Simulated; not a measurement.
A run of the program is set up as follows.

Contents of input.yaml:

```yaml
crystal:
  lattice:
    - [4.360784, 0.0, 0.0]
    - [0.0, 4.360784, 0.0]
    - [0.0, 0.0, 4.360784]
  atoms:
    - { symbol: Pb, position: [0.5, 0.5, 0.5] }
    - { symbol: K, position: [0.0, 0.0, 0.0] }
    - { symbol: O, position: [0.0, 0.5, 0.5] }
    - { symbol: O, position: [0.5, 0.0, 0.5] }
    - { symbol: O, position: [0.5, 0.5, 0.0] }
hamiltonian:
  xc: pbesol
  pseudopotentials: { kind: paw }
kpoints:
  mp_grid: { grid: [6, 6, 6] }
scf:
  occupations: { method: fermi_dirac, width: 0.05 }
output:
  forces: true
  stress: true
  eigenvalues: true
relax:
  f_tol: 0.01
  max_steps: 40
  cell: { stress_tol: 0.05, p_target: 30.0 }
```

Potentials or basis: built-in PAW.

The run is started by

```sh
$ dft run input.yaml --threads 2 --pin off --max-ram 5632MiB --backend cpu --events-out ev --progress --plain --runs-dir out
```

**Question.** Predict the relaxed cell.

**Answer.** a = 3.969 Å, b = 3.969 Å, c = 3.969 Å, α = 90.00°, β = 90.00°, γ = 90.00°.

**Question.** Predict the space group after relaxing (to 0.05 Å).

**Answer.** Pm-3m (No. 221).

**Question.** Predict the band gap on the k mesh.

**Answer.** None (metal or under the smearing width).

The path:
```csv
step,energy change (eV),largest force (eV/Å),volume (Å³)
1,0.0000,0.0000,82.93
2,0.1020,0.0000,71.38
3,1.4541,0.0000,60.96
4,1.0232,0.0000,63.14
5,1.1036,0.0000,62.69
6,1.1214,0.0000,62.69
7,1.1558,0.0000,62.50
8,1.1565,0.0000,62.50
```

Caveat: the volume moved by over 15 %; the plane-wave basis is chosen anew once the cell has moved, so the energies of steps on either side of that aren't comparable; an odd number of electrons without spin polarisation forces a metal; a magnetic or distorted state may lie lower; the PAW data sets come from PBE, with cores solved anew for the run's functional, which leaves a small shift of forces and pressure. The run has no spin-orbit coupling, so splittings on Pb are missing.

Time and hardware: the PBEsol cell relaxation behind this (5 atoms in its input) took 7.2 s of wall time on 2 threads of Intel Xeon 6975P-C (Granite Rapids), with a peak memory of 0.44 GiB. The host was shared with other jobs. The program was a development build.
